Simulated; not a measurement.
# Be4Si2H2O9 (Bertrandite): field gradients as cell or settings change, part 2 of 3

More tests of how the quadrupolar parameters of Be4Si2H2O9 (Bertrandite) respond to changes of cell, atoms or settings. The cell is a COD entry. Its positions were relaxed in an earlier run. Planned: x and y stretched by -2 %, ions relaxed; atom 1 (Be) moved by 0.15 Å; atom 25 (O) moved by 0.10 Å.

DFT, PBE, plane-wave PAW, default files, scalar-relativistic. Earlier steps stand in the parts before.

### 3 Atom 1 (Be) moved by 0.15 Å

Contents of input.yaml:

```yaml
crystal:
  lattice:
    - [4.35675, -7.634, 0.0]
    - [4.35675, 7.634, 0.0]
    - [0.0, 0.0, 4.5683]
  atoms:
    - { symbol: Be, position: [0.1082464532, 0.2348261729, 0.155703309] }
    - { symbol: Be, position: [0.8819290773, 0.7749982966, 0.655703309] }
    - { symbol: Be, position: [0.7749982966, 0.8819290773, 0.155703309] }
    - { symbol: Be, position: [0.2250017034, 0.1180709227, 0.655703309] }
    - { symbol: Be, position: [0.1061210832, 0.5478969225, 0.1504641164] }
    - { symbol: Be, position: [0.8938789168, 0.4521030775, 0.6504641164] }
    - { symbol: Be, position: [0.4521030775, 0.8938789168, 0.1504641164] }
    - { symbol: Be, position: [0.5478969225, 0.1061210832, 0.6504641164] }
    - { symbol: Si, position: [0.2116715455, 0.4389681471, 0.6519475161] }
    - { symbol: Si, position: [0.7883284545, 0.5610318529, 0.1519475161] }
    - { symbol: Si, position: [0.5610318529, 0.7883284545, 0.6519475161] }
    - { symbol: Si, position: [0.4389681471, 0.2116715455, 0.1519475161] }
    - { symbol: H, position: [0.8016417334, 0.1983582666, 0.4317588244] }
    - { symbol: H, position: [0.1983582666, 0.8016417334, 0.9317588244] }
    - { symbol: H, position: [0.134939629, 0.865060371, 0.4439852765] }
    - { symbol: H, position: [0.865060371, 0.134939629, 0.9439852765] }
    - { symbol: O, position: [0.1677596227, 0.4161136197, 0.0028472322] }
    - { symbol: O, position: [0.8322403773, 0.5838863803, 0.5028472322] }
    - { symbol: O, position: [0.5838863803, 0.8322403773, 0.0028472322] }
    - { symbol: O, position: [0.4161136197, 0.1677596227, 0.5028472322] }
    - { symbol: O, position: [0.1633475846, 0.2489712552, 0.5063803367] }
    - { symbol: O, position: [0.8366524154, 0.7510287448, 0.0063803367] }
    - { symbol: O, position: [0.7510287448, 0.8366524154, 0.5063803367] }
    - { symbol: O, position: [0.2489712552, 0.1633475846, 0.0063803367] }
    - { symbol: O, position: [0.0852448809, 0.5048903757, 0.5011559694] }
    - { symbol: O, position: [0.9147551191, 0.4951096243, 0.0011559694] }
    - { symbol: O, position: [0.4951096243, 0.9147551191, 0.5011559694] }
    - { symbol: O, position: [0.5048903757, 0.0852448809, 0.0011559694] }
    - { symbol: O, position: [0.4182211717, 0.5817788283, 0.5860786391] }
    - { symbol: O, position: [0.5817788283, 0.4182211717, 0.0860786391] }
    - { symbol: O, position: [0.2417382833, 0.7582617167, 0.0889898649] }
    - { symbol: O, position: [0.7582617167, 0.2417382833, 0.5889898649] }
    - { symbol: O, position: [0.908591037, 0.091408963, 0.1001904355] }
    - { symbol: O, position: [0.091408963, 0.908591037, 0.6001904355] }
kpoints:
  mp_grid: { grid: [3, 3, 5] }
scf:
  occupations: { method: fermi_dirac, width: 0.02 }
hamiltonian:
  xc: pbe
  pseudopotentials: { kind: paw }
output:
  forces: true
  stress: true
  populations: true
  efg:
    quadrupole_moments_barn: { Be: 0.05288, H: 0.00285783, O: -0.02558 }
    contact_densities: true
```

Run with:

```sh
> dft run input.yaml --threads 1 --pin off --max-ram 3072MiB --backend cpu --events-out ev --progress --plain --runs-dir out
```

Standard output:

```text
Warning: RAYON_NUM_THREADS=1 ignored (pool sized by the plan → 1); use --threads N
Engine: dft, x86_64-unknown-linux-gnu
Pseudopotentials: kind: paw
Pseudopotential: Be, paw, valence charge 2, recommended cutoff 420 eV (normal), Be.paw
Pseudopotential: Si, paw, valence charge 4, recommended cutoff 420 eV (normal), Si.paw
Pseudopotential: H, paw, valence charge 1, recommended cutoff 420 eV (normal), H.paw
Pseudopotential: O, paw, valence charge 6, recommended cutoff 420 eV (normal), O.paw
Functional definition: PBE
  parameter kappa = 0.804
  parameter beta = 0.06672455060314922
  exchange = pbe_x(kappa = kappa, mu = beta*pi^2/3)
  correlation = pbe_c(beta = beta)
Crystal: 34 atoms, lattice volume = 303.878 Å³
Basis set: ecut = 420 eV, 5977 PW (Γ), exchange–correlation on 120×120×64 points (8 copies of the dense FFT grid, shifted against one another)
Bands: 106, of which v1, the nominal top of the filled ones, is band 72 counted from 1 (71 counted from 0)
Symmetry: 1 space group operations
Space group: P1 (ITA 1), of the structure as read, at distance tolerance 6.7e-5 Å
k-points: 23 of 45 (time reversal used)
Non-local potential: Be, projectors of the file, l = 0: 2, l = 1: 2, l = 2: 1
Non-local potential: Si, projectors of the file, l = 0: 2, l = 1: 2, l = 2: 2
Non-local potential: H, projectors of the file, l = 0: 2, l = 1: 1
Non-local potential: O, projectors of the file, l = 0: 2, l = 1: 2, l = 2: 1
PAW form: soft (Blöchl's): semilocal exchange-correlation on the pseudo side does not see the compensation charge
PAW one-centre angular grid: Be, 110 points (default); XC on 64 Gauss nodes
PAW one-centre angular grid: Si, 110 points (default); XC on 64 Gauss nodes
PAW one-centre angular grid: H, 110 points (default); XC on 64 Gauss nodes
PAW one-centre angular grid: O, 110 points (default); XC on 64 Gauss nodes
Initial density: superposition of atomic densities (neutral atoms: chi_scale 0, normalization atom), corrected by the library's trained network
Initial wavefunctions: pseudopotential atomic-orbital guess
Functional: x = pbe(κ = 0.804, μ = 0.2195149727645171), c = pbe(β = 0.06672455060314922)
SCF iter   1: F=—  HF=-13601.856706 eV  |F-HF|=—  |Δ(HF+E_count)|=         —  Δρ=2.30e-3  dr2=2.12e-2  ethr=1.77e-3  ⟨swp⟩=7.1  Hψ=11405  notcnv=0  defer=335
preconditioner: auto → Resta (q_TF=auto, 2.409 Å⁻¹)  ε∞=3.1  [insulator: Δε(μ)=5.886 eV  Ē_g=17.544 eV  σ=0.020 eV  W_gap=1.00  n_scr=68 (ndim 8)  ℏωp=25.6 eV  f_vac=0.044  D(μ)=0.00/eV (n_scr^D=0)  ε∞_Penn≈3.1]
SCF iter   2: F=—  HF=-13601.848206 eV  |F-HF|=—  |Δ(HF+E_count)|=   8.50e-3  Δρ=1.20e-3  dr2=5.56e-3  ethr=1.47e-5  ⟨swp⟩=2.6  Hψ=4332  notcnv=0  defer=658
SCF iter   3: F=—  HF=-13601.846964 eV  |F-HF|=—  |Δ(HF+E_count)|=   1.24e-3  Δρ=5.32e-4  dr2=1.18e-3  ethr=3.86e-6  ⟨swp⟩=2.0  Hψ=3146  notcnv=0  defer=658
SCF iter   4: F=—  HF=-13601.846745 eV  |F-HF|=—  |Δ(HF+E_count)|=   2.19e-4  Δρ=1.65e-4  dr2=9.29e-5  ethr=8.21e-7  ⟨swp⟩=2.0  Hψ=3015  notcnv=0  defer=658
SCF iter   5: F=—  HF=-13601.847494 eV  |F-HF|=—  |Δ(HF+E_count)|=   7.49e-4  Δρ=7.05e-5  dr2=1.38e-5  ethr=6.45e-8  ⟨swp⟩=2.5  Hψ=3969  notcnv=0  defer=658
SCF iter   6: F=—  HF=-13601.847496 eV  |F-HF|=—  |Δ(HF+E_count)|=   1.56e-6  Δρ=3.46e-5  dr2=2.85e-6  ethr=9.58e-9  ⟨swp⟩=2.0  Hψ=3404  notcnv=0  defer=658
SCF iter   7: F=—  HF=-13601.847495 eV  |F-HF|=—  |Δ(HF+E_count)|=   2.95e-7  Δρ=9.15e-6  dr2=2.22e-7  ethr=1.98e-9  ⟨swp⟩=2.1  Hψ=3099  notcnv=0  defer=658
SCF iter   8: F=-13601.847496 eV  HF=-13601.847496 eV  |F-HF|=6.28e-9  |Δ(HF+E_count)|=   2.00e-7  Δρ=2.62e-6  dr2=1.81e-8  ethr=6.94e-11  ⟨swp⟩=17.3  Hψ=15252  notcnv=0
SCF 1 converged in 8 iterations: F = -13601.847496 eV  dr2 = 1.81e-8
SCF converged after 8 iterations
Free energy (F): -13601.847496 eV
Harris-Foulkes:  -13601.847496 eV  (|F-HF|=6.28e-9)
Internal energy: -13601.847496 eV  (E = F + TS)
E sigma→0 (E₀):  -13601.847496 eV
Fermi energy:    6.399856 eV
--- Per-component energies (eV) ---
  E_band       = -461.917242
  E_kinetic    = 3608.747860
  E_local      = -7860.844447  (includes V_loc(G=0)·N_el)
  E_nonlocal   = 1006.715525
  E_hartree    = 2789.225089
  E_xc         = -1753.959299
  E_vxc        = -2109.272236  (∫ρ·V_xc dr)
  E_paw        = -5391.485216  (= ΣΔE_a)
  E_vpaw       = -685.752674  (= ΣTr[D̂ρ^β])
  E_aug_tail   = 0.041257  (compensation charges beyond the density's cutoff)
  E_ewald      = -6000.288264
  E_smearing   = -0.000000  (= −TS)
  E_closure    = -0.000000  (closes the sum)
  Σ components = -13601.847496   (vs F -13601.847496, Δ=0.00e0)
--- Forces (eV/Å), atoms counted from 1 ---
  atom   1  Be    -0.02735605    -2.02701994     0.40623595
  atom   2  Be     0.07128700    -0.04833602    -0.00595053
  atom   3  Be    -0.07689816    -0.08369397     0.03204908
  atom   4  Be     0.04970398    -0.02691305     0.16144647
  atom   5  Be     0.13405450     0.24243322     0.00590401
  atom   6  Be    -0.03461554     0.09744994    -0.00055293
  atom   7  Be     0.04839962     0.07583685    -0.00965797
  atom   8  Be    -0.06151845     0.12653793     0.02390013
  atom   9  Si     0.06475532    -0.27661803    -0.18766130
  atom  10  Si    -0.10398138     0.08535651     0.00865048
  atom  11  Si     0.03628269     0.05067011    -0.01006033
  atom  12  Si    -0.38179845     0.39538049    -0.12741799
  atom  13  H     -0.03426203     0.03859561     0.02397157
  atom  14  H      0.01885868     0.03705716    -0.00325970
  atom  15  H      0.01685935     0.03982885    -0.00676359
  atom  16  H     -0.17337580     0.07068551    -0.05995385
  atom  17  O      0.36278010     0.64967163    -0.11250721
  atom  18  O      0.00391054    -0.03904678     0.01233566
  atom  19  O      0.02412186    -0.03923512     0.00776354
  atom  20  O      0.06470769    -0.10591886     0.01598458
  atom  21  O      0.05160464     0.51095164    -0.09300649
  atom  22  O      0.00884729     0.03417374    -0.00113405
  atom  23  O      0.00693097     0.02434258    -0.01642523
  atom  24  O      0.04650555     0.32245123     0.02031962
  atom  25  O     -0.02260553    -0.05803904    -0.00662361
  atom  26  O      0.03555546    -0.11477104    -0.01064528
  atom  27  O     -0.01058779    -0.05901663     0.00006640
  atom  28  O      0.02055858    -0.17475243    -0.01540597
  atom  29  O     -0.07049715     0.04490082     0.05719867
  atom  30  O      0.19846482    -0.03130009     0.01138809
  atom  31  O     -0.07316586    -0.08516608     0.00227509
  atom  32  O      0.06508826    -0.06426515     0.00123337
  atom  33  O     -0.16263205     0.41505719    -0.12436349
  atom  34  O     -0.09598012    -0.02728831     0.00074562
  max |Σ_I F_I| component: 7.88e-5 eV/Å
--- Stress (GPa, compression-positive) ---
        3.032322       0.294696      -0.077421
        0.294708       1.771671      -0.032372
       -0.077413      -0.032370       2.918996
  P = ⅓ Tr σ = 2.5743 GPa (25.743 kbar)
--- PAW observables at the nuclei: V_zz in 10²¹ V/m², potentials from the cell's mean, atoms counted from 1 ---
  atom   1  Be V_zz =    +0.421435   η = 0.5733   by run symmetry: allowed   C_q = +0.5389 MHz
            electrostatic potential = -241.189666 V   contact ρ = 238.604879 e/Å³
  atom   2  Be V_zz =    -0.213985   η = 0.4996   by run symmetry: allowed   C_q = -0.2736 MHz
            electrostatic potential = -241.166764 V   contact ρ = 238.530894 e/Å³
  atom   3  Be V_zz =    -0.173670   η = 0.5862   by run symmetry: allowed   C_q = -0.2221 MHz
            electrostatic potential = -241.056930 V   contact ρ = 238.520591 e/Å³
  atom   4  Be V_zz =    -0.186778   η = 0.8782   by run symmetry: allowed   C_q = -0.2388 MHz
            electrostatic potential = -241.339342 V   contact ρ = 238.525727 e/Å³
  atom   5  Be V_zz =    -0.157540   η = 0.6196   by run symmetry: allowed   C_q = -0.2014 MHz
            electrostatic potential = -241.014532 V   contact ρ = 238.534129 e/Å³
  atom   6  Be V_zz =    -0.157588   η = 0.5662   by run symmetry: allowed   C_q = -0.2015 MHz
            electrostatic potential = -241.082916 V   contact ρ = 238.530926 e/Å³
  atom   7  Be V_zz =    -0.147203   η = 0.5975   by run symmetry: allowed   C_q = -0.1882 MHz
            electrostatic potential = -241.153008 V   contact ρ = 238.530399 e/Å³
  atom   8  Be V_zz =    -0.143366   η = 0.6259   by run symmetry: allowed   C_q = -0.1833 MHz
            electrostatic potential = -241.190553 V   contact ρ = 238.530205 e/Å³
  atom   9  Si V_zz =    +0.516855   η = 0.9003   by run symmetry: allowed
            electrostatic potential = -1355.667753 V   contact ρ = 12802.614037 e/Å³
  atom  10  Si V_zz =    +0.536248   η = 0.2958   by run symmetry: allowed
            electrostatic potential = -1355.792338 V   contact ρ = 12802.604241 e/Å³
  atom  11  Si V_zz =    +0.426878   η = 0.5368   by run symmetry: allowed
            electrostatic potential = -1355.758925 V   contact ρ = 12802.617342 e/Å³
  atom  12  Si V_zz =    +0.574691   η = 0.9882   by run symmetry: allowed
            electrostatic potential = -1355.998114 V   contact ρ = 12802.625577 e/Å³
  atom  13  H  V_zz =    +3.887880   η = 0.0789   by run symmetry: allowed   C_q = +0.2687 MHz
            electrostatic potential = -37.749447 V   contact ρ = 2.980938 e/Å³
  atom  14  H  V_zz =    +3.863747   η = 0.0781   by run symmetry: allowed   C_q = +0.2670 MHz
            electrostatic potential = -37.808106 V   contact ρ = 2.969657 e/Å³
  atom  15  H  V_zz =    +3.967536   η = 0.0791   by run symmetry: allowed   C_q = +0.2742 MHz
            electrostatic potential = -37.904689 V   contact ρ = 2.996066 e/Å³
  atom  16  H  V_zz =    +3.949641   η = 0.0872   by run symmetry: allowed   C_q = +0.2729 MHz
            electrostatic potential = -37.623818 V   contact ρ = 2.995443 e/Å³
  atom  17  O  V_zz =    -6.185541   η = 0.8491   by run symmetry: allowed   C_q = +3.8259 MHz
            electrostatic potential = -619.773360 V   contact ρ = 2153.742798 e/Å³
  atom  18  O  V_zz =    -6.484191   η = 0.6850   by run symmetry: allowed   C_q = +4.0106 MHz
            electrostatic potential = -620.016662 V   contact ρ = 2154.006295 e/Å³
  atom  19  O  V_zz =    -6.451623   η = 0.6943   by run symmetry: allowed   C_q = +3.9905 MHz
            electrostatic potential = -619.986043 V   contact ρ = 2154.009735 e/Å³
  atom  20  O  V_zz =    -6.391081   η = 0.6791   by run symmetry: allowed   C_q = +3.9530 MHz
            electrostatic potential = -620.169732 V   contact ρ = 2154.013181 e/Å³
  atom  21  O  V_zz =    -6.353466   η = 0.6773   by run symmetry: allowed   C_q = +3.9298 MHz
            electrostatic potential = -620.021282 V   contact ρ = 2154.061457 e/Å³
  atom  22  O  V_zz =    -6.335028   η = 0.7912   by run symmetry: allowed   C_q = +3.9184 MHz
            electrostatic potential = -619.987100 V   contact ρ = 2153.851143 e/Å³
  atom  23  O  V_zz =    -6.247149   η = 0.7949   by run symmetry: allowed   C_q = +3.8640 MHz
            electrostatic potential = -619.956352 V   contact ρ = 2153.871048 e/Å³
  atom  24  O  V_zz =    -6.172772   η = 0.8703   by run symmetry: allowed   C_q = +3.8180 MHz
            electrostatic potential = -620.395637 V   contact ρ = 2154.233841 e/Å³
  atom  25  O  V_zz =    -6.084814   η = 0.7441   by run symmetry: allowed   C_q = +3.7636 MHz
            electrostatic potential = -619.879199 V   contact ρ = 2153.943094 e/Å³
  atom  26  O  V_zz =    -6.141303   η = 0.7441   by run symmetry: allowed   C_q = +3.7985 MHz
            electrostatic potential = -619.956440 V   contact ρ = 2153.873952 e/Å³
  atom  27  O  V_zz =    -6.103598   η = 0.7533   by run symmetry: allowed   C_q = +3.7752 MHz
            electrostatic potential = -620.012496 V   contact ρ = 2153.926911 e/Å³
  atom  28  O  V_zz =    -6.128243   η = 0.7287   by run symmetry: allowed   C_q = +3.7905 MHz
            electrostatic potential = -620.104964 V   contact ρ = 2153.873552 e/Å³
  atom  29  O  V_zz =    +8.803621   η = 0.2582   by run symmetry: allowed   C_q = -5.4452 MHz
            electrostatic potential = -619.745757 V   contact ρ = 2154.206952 e/Å³
  atom  30  O  V_zz =    +8.729867   η = 0.2613   by run symmetry: allowed   C_q = -5.3996 MHz
            electrostatic potential = -619.889992 V   contact ρ = 2154.215195 e/Å³
  atom  31  O  V_zz =   +11.291369   η = 0.5959   by run symmetry: allowed   C_q = -6.9840 MHz
            electrostatic potential = -619.810795 V   contact ρ = 2153.830145 e/Å³
  atom  32  O  V_zz =   +11.442277   η = 0.5822   by run symmetry: allowed   C_q = -7.0773 MHz
            electrostatic potential = -619.777563 V   contact ρ = 2153.893964 e/Å³
  atom  33  O  V_zz =   +11.480046   η = 0.6080   by run symmetry: allowed   C_q = -7.1007 MHz
            electrostatic potential = -619.695341 V   contact ρ = 2153.774428 e/Å³
  atom  34  O  V_zz =   +11.708819   η = 0.5675   by run symmetry: allowed   C_q = -7.2422 MHz
            electrostatic potential = -619.959955 V   contact ρ = 2153.785301 e/Å³
--- Band table (eV; the first three rows and the last of 23) ---
  k-point 0: bands = ["-15.7232", "-15.2219", "-15.0450", "-14.8507", "-14.6350", "-14.4668", "-14.3906", "-14.2285", "-13.9962", "-13.7808", "-13.7547", "-13.6872", "-13.6521", "-13.5330", "-13.4807", "-13.4346", "-13.3048", "-13.0917", "-3.9075", "-3.7321", "-3.1039", "-2.4557", "-2.2746", "-2.1718", "-2.0726", "-2.0014", "-1.9613", "-1.7356", "-1.7214", "-1.6645", "-1.5776", "-1.4596", "-1.1829", "-1.0551", "-0.8919", "-0.6725", "-0.5746", "-0.3116", "-0.2032", "-0.0468", "0.1546", "0.3105", "0.3563", "0.5568", "0.6323", "0.7365", "0.9097", "1.0141", "1.0525", "1.1253", "1.1917", "1.4109", "1.4824", "1.6210", "1.7313", "1.8173", "2.0120", "2.1706", "2.4547", "2.5352", "2.5710", "2.6074", "2.7065", "2.7653", "2.8460", "2.8556", "2.9263", "2.9877", "3.0356", "3.0785", "3.1648", "3.3283", "9.3061", "11.5465", "11.9522", "12.1243", "12.3091", "12.4538", "12.4810", "12.7997", "13.0203", "13.1514", "13.4014", "13.6220", "13.7819", "13.9639", "14.2297", "14.2676", "14.4243", "14.5664", "14.6346", "14.9062", "15.1474", "15.2484", "15.3742", "15.4875", "15.6322", "15.8346", "15.9095", "16.0542", "16.5058", "16.5676", "16.6395", "16.8529", "17.0288", "17.0899"]
  k-point 1: bands = ["-15.6229", "-15.1701", "-14.9504", "-14.7529", "-14.6308", "-14.4473", "-14.3778", "-14.2786", "-13.9946", "-13.8159", "-13.7699", "-13.7345", "-13.6788", "-13.6347", "-13.5405", "-13.5055", "-13.3823", "-13.1562", "-3.9591", "-3.7800", "-2.8250", "-2.6358", "-2.1926", "-2.0720", "-2.0249", "-1.9709", "-1.8556", "-1.8018", "-1.6963", "-1.5618", "-1.5168", "-1.3326", "-1.2058", "-0.9847", "-0.8492", "-0.7927", "-0.5992", "-0.3112", "-0.0228", "0.0667", "0.1905", "0.2281", "0.3318", "0.5481", "0.6070", "0.7346", "0.7962", "1.0403", "1.0877", "1.2017", "1.2628", "1.3059", "1.4794", "1.5316", "1.6885", "1.8255", "1.9733", "2.1080", "2.4371", "2.4724", "2.5388", "2.6071", "2.6804", "2.7487", "2.8048", "2.8535", "2.9166", "2.9837", "3.0095", "3.0476", "3.1168", "3.3043", "9.8221", "11.6121", "11.9118", "12.0207", "12.1711", "12.2717", "12.4629", "12.8689", "13.1872", "13.2629", "13.3428", "13.5109", "13.5855", "13.8052", "14.0206", "14.1168", "14.3413", "14.3851", "14.7156", "14.8680", "14.9650", "15.1692", "15.4837", "15.5362", "15.7035", "15.8855", "16.0369", "16.0911", "16.2910", "16.3468", "16.5739", "16.6522", "17.0958", "17.1530"]
  k-point 2: bands = ["-15.3788", "-15.1276", "-14.7286", "-14.6435", "-14.5185", "-14.4493", "-14.3945", "-14.3054", "-14.1099", "-13.9241", "-13.9056", "-13.8042", "-13.7320", "-13.7043", "-13.6206", "-13.6045", "-13.5093", "-13.2436", "-4.0352", "-3.8677", "-2.7315", "-2.4424", "-2.1790", "-2.0948", "-2.0011", "-1.9120", "-1.8630", "-1.8075", "-1.5053", "-1.3550", "-1.3156", "-1.2315", "-1.0979", "-0.9364", "-0.7782", "-0.5623", "-0.2880", "-0.2073", "-0.1225", "-0.0661", "0.3592", "0.3704", "0.4289", "0.4764", "0.5219", "0.6018", "0.7036", "0.7844", "0.9452", "0.9877", "1.1223", "1.2893", "1.3478", "1.5582", "1.7674", "1.8121", "1.9774", "2.0736", "2.3609", "2.3940", "2.4700", "2.6090", "2.6659", "2.7355", "2.7810", "2.8077", "2.8740", "2.9168", "2.9475", "2.9711", "3.2126", "3.3605", "10.9692", "11.7925", "11.9655", "12.0049", "12.2688", "12.3963", "12.4351", "12.4715", "12.9376", "12.9855", "13.0488", "13.2070", "13.2866", "13.3784", "13.4421", "13.5815", "14.2258", "14.4360", "14.5165", "14.9000", "15.0357", "15.1294", "15.5456", "15.7958", "16.0624", "16.1259", "16.1785", "16.2585", "16.2624", "16.4122", "16.7213", "16.7738", "16.9417", "17.0723"]
  k-point 22: bands = ["-15.5498", "-15.2922", "-15.0543", "-14.6482", "-14.5509", "-14.4360", "-14.3568", "-14.2481", "-13.9918", "-13.8696", "-13.8222", "-13.7998", "-13.6547", "-13.6371", "-13.5279", "-13.4852", "-13.3682", "-13.1499", "-3.9938", "-3.7238", "-2.8411", "-2.6434", "-2.2797", "-2.1816", "-2.0517", "-1.9747", "-1.9471", "-1.8088", "-1.6823", "-1.5007", "-1.4452", "-1.3428", "-1.0537", "-0.9820", "-0.8388", "-0.5875", "-0.5129", "-0.2296", "-0.0959", "0.0993", "0.1847", "0.2281", "0.2837", "0.4240", "0.5890", "0.7371", "0.7840", "0.9980", "1.0905", "1.2045", "1.2749", "1.3595", "1.4834", "1.5526", "1.6647", "1.7740", "1.9900", "2.0947", "2.3613", "2.4681", "2.5228", "2.5715", "2.6530", "2.7168", "2.7506", "2.8282", "2.8686", "2.9259", "3.0350", "3.1394", "3.1953", "3.3384", "10.2115", "11.0815", "11.6998", "12.0699", "12.1734", "12.5186", "12.7679", "12.9058", "13.1600", "13.3342", "13.4683", "13.5248", "13.6712", "13.7342", "14.0204", "14.1630", "14.2494", "14.3924", "14.4690", "14.6600", "14.9671", "15.2430", "15.3043", "15.5614", "15.6082", "15.8613", "16.1187", "16.2272", "16.3277", "16.4569", "16.5814", "16.6591", "16.8924", "16.9337"]
--- Löwdin populations: 34 sites ---
  site symbol       q [e]
     0     Be      0.4013
     1     Be      0.4046
     2     Be      0.4034
     3     Be      0.4049
     4     Be      0.4061
     5     Be      0.4061
     6     Be      0.4060
     7     Be      0.4060
     8     Si      2.3230
     9     Si      2.3229
    10     Si      2.3234
    11     Si      2.3270
    12      H      0.6195
    13      H      0.6156
    14      H      0.6158
    15      H      0.6156
    16      O      7.0712
    17      O      7.0568
    18      O      7.0570
    19      O      7.0578
    20      O      7.0521
    21      O      7.0616
    22      O      7.0617
    23      O      7.0469
    24      O      7.0699
    25      O      7.0730
    26      O      7.0699
    27      O      7.0742
    28      O      6.7824
    29      O      6.7851
    30      O      7.0206
    31      O      7.0181
    32      O      7.0275
    33      O      7.0232
  spilling = 0.017985 (of n_electrons = 144.000000)
```

Wall time 88 s (1 thread of Intel Xeon Platinum 8488C (Sapphire Rapids), shared host); peak memory 0.91 GiB.

At the end: gap on the mesh 5.86 eV, largest force 2.068 eV/Å, pressure 2.6 GPa.

What changed since step 1 (V_zz in 10²¹ V/m²; 12 of 34 rows, with the four largest changes of size):

```tsv
site	atoms	V_zz, PBE relaxed	V_zz, moved	η, PBE relaxed	η, moved
Be1	1	-0.20	0.42	0.52	0.57
Be1	2	-0.20	-0.21	0.52	0.50
Be1	3	-0.20	-0.17	0.52	0.59
Be1	4	-0.20	-0.19	0.52	0.88
Be5	5	-0.15	-0.16	0.57	0.62
Be5	6	-0.15	-0.16	0.57	0.57
Be5	7	-0.15	-0.15	0.57	0.60
Be5	8	-0.15	-0.14	0.57	0.63
Si	9	0.45	0.52	0.45	0.90
Si	12	0.45	0.57	0.45	0.99
O17	17	-6.46	-6.19	0.69	0.85
O33	33	11.66	11.48	0.57	0.61
```

The sizes of the gradients above 0.15 moved by 1.1 % in the median, over a factor of two at the site that moves most (small gradients counted from 0.15; Be1, -0.20 to 0.42), with a change of sign at Be1.

(Part 2 of 3 ends here.)
